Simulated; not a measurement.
**BeS+ (doublet): one geometry, many settings at distance S1–Be2 = 4.894 Å**

Aim: run BeS+ (doublet) at one geometry under a spread of methods and options, and see what each costs and gives.

Program: an electronic-structure code, Gaussian basis. Level of theory: the settings change from run to run. These are calculated values, not measurements.

39 further runs of the same task are left out: 22 for a known fault of the program, 12 that didn't finish, 5 set aside as unsound or not needed.

## (1) The system

The geometry derives from a PBE0/def2-TZVP stationary point (not a proven minimum). One bond is set to the value named and the two fragments are kept rigid.

2 atoms, charge 1, spin multiplicity 2.

Atoms are counted from 1 here; the program's logs count them from 0.

No contacts short enough for the rule that draws bonds.

As a file:

```tsv
atom	x (Å)	y (Å)	z (Å)
S1	0.0000	0.0000	0.0000
Be2	0.0000	0.0000	4.8940
```

## (2) BCCD(T) on UHF/cc-pVDZ

in.yaml

```yaml
crystal:
  periodic: [false, false, false]
  atoms:
    - {symbol: S, position_ang: [0.000000, 0.000000, 0.000000]}
    - {symbol: Be, position_ang: [0.000000, 0.000000, 4.894000]}
basis:
  gaussian: {orbitals: cc-pVDZ}
total_charge: 1
magnetization: {spin_polarized: true, initial_magnetization: 1}
correlation: {method: bccd_t, electrons: outside_noble_gas}
accuracy: high
scf: {lower_state_search: full}
```

Launch:

```sh
dft run in.yaml --threads 1 --pin off --events-out ev --progress --plain --max-ram 2393MiB
```

Log (excerpt; [...] marks lines left out):

```text
Functional definition: HF
  name "HF"
  cite "Fock, Z. Phys. 61, 126 (1930) doi:10.1007/BF01340294"
  parent pbe
[...]
555 factors; integrals over basis functions are off by at most 3.7e-9 eV
[...]
mean field -11205.01771238 eV, -411.7768058962 hartree, gradient 3.2e-8 eV, S^2 1.757862; 24 other end points of the search recorded, 0 dependent functions left out
determinant -11205.01771238 eV, -411.7768058962 hartree, with singles and doubles -11207.81630029 eV, -411.8796521048 hartree
determinant -11204.88168343 eV, -411.7718069244 hartree, with singles and doubles -11207.68069308 eV, -411.8746686317 hartree
determinant -11204.48684712 eV, -411.7572969578 hartree, with singles and doubles -11207.33033321 eV, -411.8617931442 hartree
determinant -11204.35765292 eV, -411.7525491584 hartree, with singles and doubles -11207.19744605 eV, -411.8569096311 hartree
determinant -11204.35569619 eV, -411.7524772500 hartree, with singles and doubles -11207.19569123 eV, -411.8568451427 hartree
determinant -11202.73279162 eV, -411.6928366070 hartree, with singles and doubles -11206.23173385 eV, -411.8214203624 hartree
determinant -11202.71056326 eV, -411.6920197297 hartree, with singles and doubles -11206.10872494 eV, -411.8168998682 hartree
determinant -11202.70977558 eV, -411.6919907831 hartree, with singles and doubles -11206.11146566 eV, -411.8170005877 hartree
determinant -11202.49613770 eV, -411.6841397359 hartree, with singles and doubles -11206.04601110 eV, -411.8145951771 hartree
determinant -11202.23180582 eV, -411.6744257186 hartree, with singles and doubles -11204.72765570 eV, -411.7661465100 hartree
determinant -11202.11731968 eV, -411.6702184304 hartree, with singles and doubles -11204.58340764 eV, -411.7608454914 hartree
determinant -11205.01771238 eV, -411.7768058962 hartree, with singles and doubles -11207.81796472 eV, -411.8797132718 hartree
determinant -11204.88168343 eV, -411.7718069244 hartree, with singles and doubles -11207.68132655 eV, -411.8746919115 hartree
determinant -11204.48684712 eV, -411.7572969578 hartree, with singles and doubles -11207.33901670 eV, -411.8621122565 hartree
6 core orbitals not correlated: weight in the atoms' cores, before any rotation towards them, 1.000 or more for the frozen orbitals, at most 0.000 for the correlated occupied ones
reference -11205.01771238 eV, -411.7768058962 hartree; 4, 3 occupied and 22, 23 virtual orbitals, 555 factors
second order -2.28575851 eV of doubles, -0.00000000 eV of singles
cycle   1  -2.79927961 eV  change    9.7e-4 eV  update   7.5e-4
[...]
cycle  31  -2.79899895 eV  change   4.8e-11 eV  update  7.1e-10
perturbative correction -0.03434964 eV, -0.0012623260 hartree
Total energy: -11207.85106097 eV, -411.8809295365 hartree
```

Run time: 6 s. Hardware: 1 thread of Arm Neoverse V2, shared host.

From the report: ⟨S²⟩ of the determinant 1.758 (pure doublet: 0.75); correlation -2.8333 eV; largest double amplitude 0.05. The determinant is far from a pure spin state, so its energy mixes those of several spin states (harmless only where they are near-degenerate, as at dissociation).

## (3) CCSD on UHF/def2-mTZVP

in.yaml

```yaml
crystal:
  periodic: [false, false, false]
  atoms:
    - {symbol: S, position_ang: [0.000000, 0.000000, 0.000000]}
    - {symbol: Be, position_ang: [0.000000, 0.000000, 4.894000]}
basis:
  gaussian: {orbitals: def2-mTZVP}
total_charge: 1
magnetization: {spin_polarized: true, initial_magnetization: 1}
correlation: {method: ccsd, electrons: valence, diis_vectors: 1}
output: {forces: true}
```

Same command.

Log (excerpt; [...] marks lines left out):

```text
Functional definition: HF
  name "HF"
  cite "Fock, Z. Phys. 61, 126 (1930) doi:10.1007/BF01340294"
  parent pbe
[...]
338 factors; integrals over basis functions are off by at most 2.9e-4 eV
[...]
mean field -11205.10939627 eV, -411.7801752168 hartree, gradient 2.1e-6 eV, S^2 1.757715; 18 other end points of the search recorded, 0 dependent functions left out
determinant -11205.10939627 eV, -411.7801752168 hartree, with singles and doubles -11208.33624089 eV, -411.8987595695 hartree
determinant -11204.97668406 eV, -411.7752981331 hartree, with singles and doubles -11208.20383302 eV, -411.8938936700 hartree
determinant -11204.56720600 eV, -411.7602500920 hartree, with singles and doubles -11207.84844720 eV, -411.8808334821 hartree
determinant -11204.44094890 eV, -411.7556102292 hartree, with singles and doubles -11207.71862214 eV, -411.8760624991 hartree
[...]
determinant -11204.97668406 eV, -411.7752981331 hartree, with singles and doubles -11208.20994420 eV, -411.8941182518 hartree
determinant -11204.56720600 eV, -411.7602500920 hartree, with singles and doubles -11207.86185851 eV, -411.8813263388 hartree
5 core orbitals not correlated: weight in the atoms' cores, before any rotation towards them, 1.000 or more for the frozen orbitals, at most 0.000 for the correlated occupied ones
reference -11205.10939627 eV, -411.7801752168 hartree; 5, 4 occupied and 23, 24 virtual orbitals, 338 factors
second order -2.67674384 eV of doubles, -0.00000000 eV of singles
cycle   1  -3.23424333 eV  change   -1.7e-7 eV  update   5.7e-6
[...]
cycle  34  -3.23424407 eV  change   1.0e-10 eV  update   6.3e-8
[...]
Total energy: -11208.34364033 eV, -411.8990314940 hartree
Atom 0 at     0.000000     0.000000     0.000000 Å, force    -0.000000    -0.000000     0.106143 eV/Å
Atom 1 at     0.000000     0.000000     4.894000 Å, force     0.000000     0.000000    -0.106143 eV/Å
Dipole moment:     0.000000     0.000000     3.779484 e Å
```

It took 5.5 s on 1 thread of Arm Neoverse V2, shared host.

From the report: ⟨S²⟩ of the determinant 1.758 (pure doublet: 0.75); correlation -3.2342 eV; T1 0.008; largest double amplitude 0.05. The determinant is far from a pure spin state, so its energy mixes those of several spin states (harmless only where they are near-degenerate, as at dissociation).

## (4) MRCISD+Q(relaxed)(1,4)/def2-mTZVP

in.yaml

```yaml
crystal:
  periodic: [false, false, false]
  atoms:
    - {symbol: S, position_ang: [0.000000, 0.000000, 0.000000]}
    - {symbol: Be, position_ang: [0.000000, 0.000000, 4.894000]}
basis:
  gaussian: {orbitals: def2-mTZVP}
total_charge: 1
magnetization: {spin_polarized: false, initial_magnetization: 1}
correlation: {method: fic_mrcisd_q_relaxed, electrons: outside_noble_gas, active_space: {window: {electrons: 1, orbitals: 4}, states: [{multiplicity: 2, weights: [1, 1, 1]}], root: 1}}
```

Launched as before.

Log (excerpt; [...] marks lines left out):

```text
Functional definition: HF
  name "HF"
  cite "Fock, Z. Phys. 61, 126 (1930) doi:10.1007/BF01340294"
  parent pbe
[...]
519 factors; integrals over basis functions are off by at most 1.1e-7 eV
[...]
mean field -11202.82986763 eV, -411.6964040845 hartree, gradient 2.4e-6 eV, S^2 0.750000; 14 other end points of the search recorded, 0 dependent functions left out
reference -11202.82986763 eV, -411.6964040845 hartree; 10, 9 occupied and 23, 24 virtual orbitals, 519 factors
state -11202.82893306 eV, -411.6963697398 hartree
state -11198.83005993 eV, -411.5494138626 hartree
state -11198.82288660 eV, -411.5491502477 hartree
contracted CI cycle   1: correlation 0.00000000 eV, 0.0000000000 hartree, residual 1.39e1 eV
contracted CI cycle   2: correlation -3.13147770 eV, -0.1150796830 hartree, residual 2.16e0 eV
contracted CI cycle   3: correlation -3.26594745 eV, -0.1200213551 hartree, residual 8.74e-1 eV
contracted CI cycle   4: correlation -3.30469395 eV, -0.1214452628 hartree, residual 8.22e-1 eV
[...]
contracted CI cycle  66: correlation -4.97703225 eV, -0.1829025615 hartree, residual 5.28e-5 eV
contracted CI cycle  67: correlation -4.97703225 eV, -0.1829025615 hartree, residual 3.47e-5 eV
state -11196.70472263 eV, -411.4713091576 hartree; corrected -11202.96238410 eV, -411.7012739750 hartree
state -11201.98550628 eV, -411.6653743773 hartree; corrected -11206.64618324 eV, -411.8366510963 hartree
state -11198.10671847 eV, -411.5228315544 hartree; corrected -11213.67224632 eV, -412.0948541524 hartree
state -11196.70472263 eV, -411.4713091576 hartree; corrected -11202.96238410 eV, -411.7012739750 hartree
the orbitals are reached from a further start. From the first start the search ends at -11200.16062653 eV, -411.5983112834 hartree
WARN: 1 active orbitals are nearly empty or full. The corrections depend on them more than the energy does, and are more stable in an active space without them
WARN: the results are in doubt because another end's mean lies 1.228 eV lower, and its corrected mean 3.820 eV higher
Total energy: -11213.67224632 eV, -412.0948541524 hartree
In doubt: another end's mean lies 1.228 eV lower, and its corrected mean 3.820 eV higher
```

Run time: 8 s. Hardware: 1 thread of Arm Neoverse V2, shared host.

From the report: 2 determinants; active occupations (of the averaged states) 0.33, 0.33, 0.33, 0.00. The program marks this result as in doubt; its last lines say why.

## (5) CCSD on ROHF/def2-SVPD

in.yaml

```yaml
crystal:
  periodic: [false, false, false]
  atoms:
    - {symbol: S, position_ang: [0.000000, 0.000000, 0.000000]}
    - {symbol: Be, position_ang: [0.000000, 0.000000, 4.894000]}
basis:
  gaussian: {orbitals: def2-SVPD}
total_charge: 1
magnetization: {spin_polarized: false, initial_magnetization: 1}
correlation: {method: ccsd, electrons: valence}
output: {forces: true}
```

Launched as before.

Log (excerpt; [...] marks lines left out):

```text
Functional definition: HF
  name "HF"
  cite "Fock, Z. Phys. 61, 126 (1930) doi:10.1007/BF01340294"
  parent pbe
[...]
399 factors; integrals over basis functions are off by at most 2.0e-4 eV
[...]
mean field -11198.94952376 eV, -411.5538040775 hartree, gradient 1.2e-6 eV, S^2 0.750000; 17 other end points of the search recorded, 0 dependent functions left out
[...]
determinant -11198.94952376 eV, -411.5538040775 hartree, with singles and doubles -11202.67502862 eV, -411.6907138560 hartree
determinant -11198.71133554 eV, -411.5450508218 hartree, with singles and doubles -11202.48455691 eV, -411.6837141495 hartree
determinant -11197.60156087 eV, -411.5042673550 hartree, with singles and doubles -11202.75136596 eV, -411.6935192015 hartree
determinant -11197.12304859 eV, -411.4866823532 hartree, with singles and doubles -11202.39339735 eV, -411.6803640975 hartree
determinant -11196.71214356 eV, -411.4715818719 hartree, with no singles and doubles
[...]
unrestricted determinant -11201.21974041 eV, -411.6372330006 hartree, S^2 1.7602
5 core orbitals not correlated: weight in the atoms' cores, before any rotation towards them, 1.000 or more for the frozen orbitals, at most 0.000 for the correlated occupied ones
reference -11197.60156087 eV, -411.5042673550 hartree; 5, 4 occupied and 29, 30 virtual orbitals, 399 factors
second order -4.20901480 eV of doubles, -0.09129286 eV of singles
cycle   1  -6.48373085 eV  change    2.6e-6 eV  update   1.7e-6
[...]
cycle  14  -6.48372324 eV  change   -1.9e-8 eV  update   2.6e-8
WARN: these amplitudes may be one of several solutions (largest doubles amplitude 0.07, level shift 5.20 eV)
WARN: in the space of 8 natural orbitals, full CI finds another state of this spin 0.297 eV below this run's state, or below the method's energy where it doesn't find this run's state
[...]
Total energy: -11204.08528411 eV, -411.7425397893 hartree
Atom 0 at     0.000000     0.000000     0.000000 Å, force    -0.000000    -0.000000     0.010675 eV/Å
Atom 1 at     0.000000     0.000000     4.894000 Å, force     0.000000     0.000000    -0.010675 eV/Å
Dipole moment:     0.000000    -0.000000     3.806855 e Å
```

Wall time 9 s (1 thread of Arm Neoverse V2, shared host).

From the report: correlation -6.4837 eV; T1 0.414; largest double amplitude 0.07. The report flags that the cluster equations may have other roots.

## (6) CCSD(T) on ROHF/pcseg-2

in.yaml

```yaml
crystal:
  periodic: [false, false, false]
  atoms:
    - {symbol: S, position_ang: [0.000000, 0.000000, 0.000000]}
    - {symbol: Be, position_ang: [0.000000, 0.000000, 4.894000]}
basis:
  gaussian: {orbitals: pcseg-2, fitting: {mean_field: def2-universal-jkfit}, point_charges: [{charge: -1.00, position_ang: [4.790, -0.774, -0.821]}]}
total_charge: 1
magnetization: {spin_polarized: false, initial_magnetization: 1}
correlation: {method: ccsd_t, electrons: outside_noble_gas}
accuracy: high
```

Launched as before.

Log (excerpt; [...] marks lines left out):

```text
Functional definition: HF
  name "HF"
  cite "Fock, Z. Phys. 61, 126 (1930) doi:10.1007/BF01340294"
  parent pbe
[...]
179 factors; integrals over basis functions are off by at most 8.8e-1 eV
[...]
mean field -11204.94809606 eV, -411.7742475438 hartree, gradient 1.6e-8 eV, S^2 0.750000; 18 other end points of the search recorded, 0 dependent functions left out
[...]
determinant -11204.94809606 eV, -411.7742475438 hartree, with singles and doubles -11209.27104899 eV, -411.9331131335 hartree
determinant -11204.74451576 eV, -411.7667661057 hartree, with singles and doubles -11209.10801851 eV, -411.9271218738 hartree
determinant -11204.50995999 eV, -411.7581463401 hartree, with singles and doubles -11208.91979573 eV, -411.9202048143 hartree
determinant -11204.09692543 eV, -411.7429675997 hartree, with singles and doubles -11209.34966726 eV, -411.9360023017 hartree
[...]
determinant -11203.98288128 eV, -411.7387765548 hartree, with singles and doubles -11209.17981779 eV, -411.9297604487 hartree
determinant -11203.98288128 eV, -411.7387765548 hartree, with singles and doubles -11210.70285268 eV, -411.9857309486 hartree
[...]
unrestricted determinant -11207.13514206 eV, -411.8546200018 hartree, S^2 1.7610
6 core orbitals not correlated: weight in the atoms' cores, before any rotation towards them, 1.000 or more for the frozen orbitals, at most 0.000 for the correlated occupied ones
reference -11204.04636839 eV, -411.7411096630 hartree; 4, 3 occupied and 39, 40 virtual orbitals, 179 factors
second order -4.08421803 eV of doubles, -0.09819072 eV of singles
cycle   1  -4.29996739 eV  change   -7.7e-1 eV  update   2.2e-1
[...]
cycle 108  -6.65529777 eV  change  -2.4e-10 eV  update  8.2e-11
perturbative correction -0.28639736 eV, -0.0105249090 hartree
WARN: the results are in doubt because among natural orbitals the method converges to other amplitudes
Total energy: -11210.98806352 eV, -411.9962122538 hartree
In doubt: among natural orbitals the method converges to other amplitudes
```

Wall time 26 s (1 thread of Arm Neoverse V2, shared host).

From the report: correlation -6.9417 eV; T1 0.675; largest double amplitude 0.15. Mind the lines of doubt at the end of the log.

## (7) The runs in one table

Where basis and cores are those of an earlier FCI/cc-pVDZ run (-11207.8560 eV), and the state is the same kind, the miss against it is given. † marks a result that the program doubts.

```tsv
level	correlated	functions	energy (eV)	from FCI (meV)	time
BCCD(T) on UHF/cc-pVDZ	outside noble gas	32	-11207.8511	5.0	6 s
CCSD on UHF/def2-mTZVP	valence	33	-11208.3436		5.5 s
MRCISD+Q(relaxed)(1,4)/def2-mTZVP (excited root 1 of an average) †	outside noble gas	33	-11213.6722		8 s
CCSD on ROHF/def2-SVPD †	valence	39	-11204.0853		9 s
CCSD(T) on ROHF/pcseg-2 (beside a point charge) †	outside noble gas	49	-11210.9881		26 s
```

## (8) Outcome

| quantity | value |
| --- | --- |
| runs | 5 |
| quickest | CCSD on UHF/def2-mTZVP, 5.5 s |
| slowest | CCSD(T) on ROHF/pcseg-2 (beside a point charge) †, 26 s |

**Reading.** Total energies in different bases, with other cores or another treatment of relativity can't be set against each other. CCSD(T) on ROHF/pcseg-2 (beside a point charge) † took 5 times as long as CCSD on UHF/def2-mTZVP; the jobs differ in more than the method.
